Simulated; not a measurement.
# AlGeCl (triplet): from a generated start to a stationary point

Aim: relax a generated start of AlGeCl (triplet) and see which bonds hold.

Computed with an electronic-structure code, Gaussian basis. Level: UKS PBE0/def2-TZVP.

## Step 1: The starting structure

3 atoms, charge 0, spin multiplicity 3.

Atoms are counted from 1 here; the program's logs count them from 0.

Bond lengths: Al1–Ge2 2.448 Å, Al1–Cl3 2.156 Å, Ge2–Cl3 2.658 Å. Angles: Ge2–Al1–Cl3 70.2°, Al1–Ge2–Cl3 49.8°, Al1–Cl3–Ge2 60.1°.

The start was built by rule and, where that kept it together, relaxed with GFN2-xTB. Sticks and bond lists go by distance. No spin-orbit coupling is included. 

## Step 2: Relaxation

The input, in.yaml:

```yaml
crystal:
  periodic: [false, false, false]
  atoms:
    - {symbol: Al, position_ang: [-1.021717, -1.230572, -0.010462]}
    - {symbol: Ge, position_ang: [-0.174244, 1.065932, 0.008794]}
    - {symbol: Cl, position_ang: [1.134589, -1.247470, -0.010056]}
basis:
  gaussian: {orbitals: def2-TZVP}
magnetization: {spin_polarized: true, initial_magnetization: 2}
hamiltonian: {xc: pbe0}
relax: {f_tol: 0.004, max_steps: 80}
```

On the command line:

```sh
$ dft run in.yaml --threads 1 --pin off --events-out ev --progress --plain --max-ram 2176MiB
```

Output:

```text
Functional definition: PBE0
  name "PBE0"
  cite "Adamo & Barone, J. Chem. Phys. 110, 6158 (1999) doi:10.1063/1.478522"
  cite "Perdew, Burke & Ernzerhof, Phys. Rev. Lett. 77, 3865 (1996) doi:10.1103/PhysRevLett.77.3865"
  parent pbe
  parameter a = 0.25
  parameter kappa = 0.804
  parameter beta = 0.06672455060314922
  exchange = (1 - a)*pbe_x(kappa = kappa, mu = beta*pi^2/3) + a*exact_x
  correlation = pbe_c(beta = beta)
948 factors; their error is unknown
mean field evaluation 1: about -75622.9595 eV, gradient 1.2e1 eV
mean field evaluation 2: about -75622.7798 eV, gradient 1.4e1 eV
mean field evaluation 4: about -75623.5958 eV, gradient 8.6e-1 eV
mean field evaluation 8: about -75623.6028 eV, gradient 4.5e-2 eV
mean field evaluation 16: about -75623.9265 eV, gradient 6.2e-4 eV
mean field -75623.92647574 eV, -2779.1280382450 hartree, gradient 4.8e-5 eV, S^2 2.017071; 0 other end points of the search recorded, 0 dependent functions left out
the calculation of the forces begins
reference -75623.92650021 eV, -2779.1280391441 hartree; 32, 30 occupied and 90, 92 virtual orbitals, 948 factors
relax step   1: F+E_penalty+E_count = -75623.92647574 eV  Δ(F+E_penalty+E_count) = +0.000e0 eV  max|allowed force component| = 1.439e0 eV/Å  Δτ_max = 0.0000 Å  (36 SCF iters, accepted)
these checks for a lower state are left out or cut short: starts, cluster_reference, orbital_swaps, neighbouring_geometries, increment
948 factors; their error is unknown
mean field -75624.02906617 eV, -2779.1318083738 hartree, gradient 1.1e-5 eV, S^2 2.018696; 0 other end points of the search recorded, 0 dependent functions left out
the calculation of the forces begins
reference -75624.02909069 eV, -2779.1318092750 hartree; 32, 30 occupied and 90, 92 virtual orbitals, 948 factors
relax step   2: F+E_penalty+E_count = -75624.02906617 eV  Δ(F+E_penalty+E_count) = -1.026e-1 eV  max|allowed force component| = 7.821e-1 eV/Å  Δτ_max = 0.0669 Å  (38 SCF iters, accepted)
these checks for a lower state are left out or cut short: starts, cluster_reference, orbital_swaps, neighbouring_geometries, increment
948 factors; their error is unknown
mean field evaluation 32: about -75623.7345 eV, gradient 1.7e-2 eV
mean field -75624.05628270 eV, -2779.1328085627 hartree, gradient 7.8e-5 eV, S^2 2.017489; 0 other end points of the search recorded, 0 dependent functions left out
the calculation of the forces begins
reference -75624.05630700 eV, -2779.1328094556 hartree; 32, 30 occupied and 90, 92 virtual orbitals, 948 factors
relax step   3: F+E_penalty+E_count = -75624.05628270 eV  Δ(F+E_penalty+E_count) = -2.722e-2 eV  max|allowed force component| = 7.849e-1 eV/Å  Δτ_max = 0.1573 Å  (39 SCF iters, accepted)
these checks for a lower state are left out or cut short: starts, cluster_reference, orbital_swaps, neighbouring_geometries, increment
948 factors; their error is unknown
mean field -75624.10663218 eV, -2779.1346588722 hartree, gradient 1.0e-5 eV, S^2 2.017214; 0 other end points of the search recorded, 0 dependent functions left out
the calculation of the forces begins
reference -75624.10665675 eV, -2779.1346597750 hartree; 32, 30 occupied and 90, 92 virtual orbitals, 948 factors
relax step   4: F+E_penalty+E_count = -75624.10663218 eV  Δ(F+E_penalty+E_count) = -5.035e-2 eV  max|allowed force component| = 4.567e-2 eV/Å  Δτ_max = 0.0776 Å  (38 SCF iters, accepted)
these checks for a lower state are left out or cut short: starts, cluster_reference, orbital_swaps, neighbouring_geometries, increment
948 factors; their error is unknown
mean field -75624.10695630 eV, -2779.1346707833 hartree, gradient 4.5e-5 eV, S^2 2.017286; 0 other end points of the search recorded, 0 dependent functions left out
the calculation of the forces begins
reference -75624.10698088 eV, -2779.1346716867 hartree; 32, 30 occupied and 90, 92 virtual orbitals, 948 factors
relax step   5: F+E_penalty+E_count = -75624.10695630 eV  Δ(F+E_penalty+E_count) = -3.241e-4 eV  max|allowed force component| = 7.770e-4 eV/Å  Δτ_max = 0.0058 Å  (36 SCF iters, accepted)
948 factors; their error is unknown
mean field evaluation 64: about -75624.1070 eV, gradient 4.1e-3 eV
mean field -75624.10695630 eV, -2779.1346707833 hartree, gradient 4.5e-5 eV, S^2 2.017286; 1 other end points of the search recorded, 0 dependent functions left out
the calculation of the forces begins
reference -75624.10698088 eV, -2779.1346716867 hartree; 32, 30 occupied and 90, 92 virtual orbitals, 948 factors
Total energy: -75624.10698088 eV, -2779.1346716867 hartree
Atom 0 at    -1.190163    -1.310437    -0.011167 Å, force     0.000118     0.000271     0.000002 eV/Å
Atom 1 at    -0.066757     0.997558     0.008254 Å, force    -0.000601     0.000506     0.000004 eV/Å
Atom 2 at     1.195548    -1.099231    -0.008811 Å, force     0.000483    -0.000777    -0.000006 eV/Å
Dipole moment:    -0.244734     0.010099     0.000022 e Å
```

It took 50 s on 1 thread of Arm Neoverse V1, shared host; peak memory 0.34 GiB.

Relaxation path:

| step | energy from step 1 (eV) | largest force component (eV/Å) |
| --- | --- | --- |
| 1 | 0.0000 | 1.4393 |
| 2 | -0.1026 | 0.7821 |
| 3 | -0.1298 | 0.7849 |
| 4 | -0.1802 | 0.0457 |
| 5 | -0.1805 | 0.0008 |

Close pairs (by a distance rule), those that changed most:

| bond | before (Å) | after (Å) | change (Å) |
| --- | --- | --- | --- |
| Al1–Cl3 | 2.156 | 2.395 | +0.239 |
| Ge2–Cl3 | 2.658 | 2.447 | -0.211 |
| Al1–Ge2 | 2.448 | 2.567 | +0.119 |

Mulliken charges at the end point, from the report:

| atom | value (e) |
| --- | --- |
| Al1 | 0.23 |
| Ge2 | 0.04 |
| Cl3 | -0.27 |

At the end: Bond lengths: Al1–Ge2 2.567 Å, Al1–Cl3 2.395 Å, Ge2–Cl3 2.447 Å. Angles: Ge2–Al1–Cl3 59.0°, Al1–Ge2–Cl3 57.0°, Al1–Cl3–Ge2 64.0°.

## Step 3: What came out

| quantity | value |
| --- | --- |
| steps | 5 |
| energy gained | 0.180 eV |
| shift from the start (rms) | 0.160 Å |
| total energy | -75624.1070 eV |
| dipole moment | 1.18 D |
| ⟨S²⟩ | 2.017 |

In words: The bonds of the start are those of the end. Al1–Cl3 went from 2.156 to 2.395 Å. No vibrations were run, so this is a stationary point, not a proven minimum, and this spin need not be the ground state's.
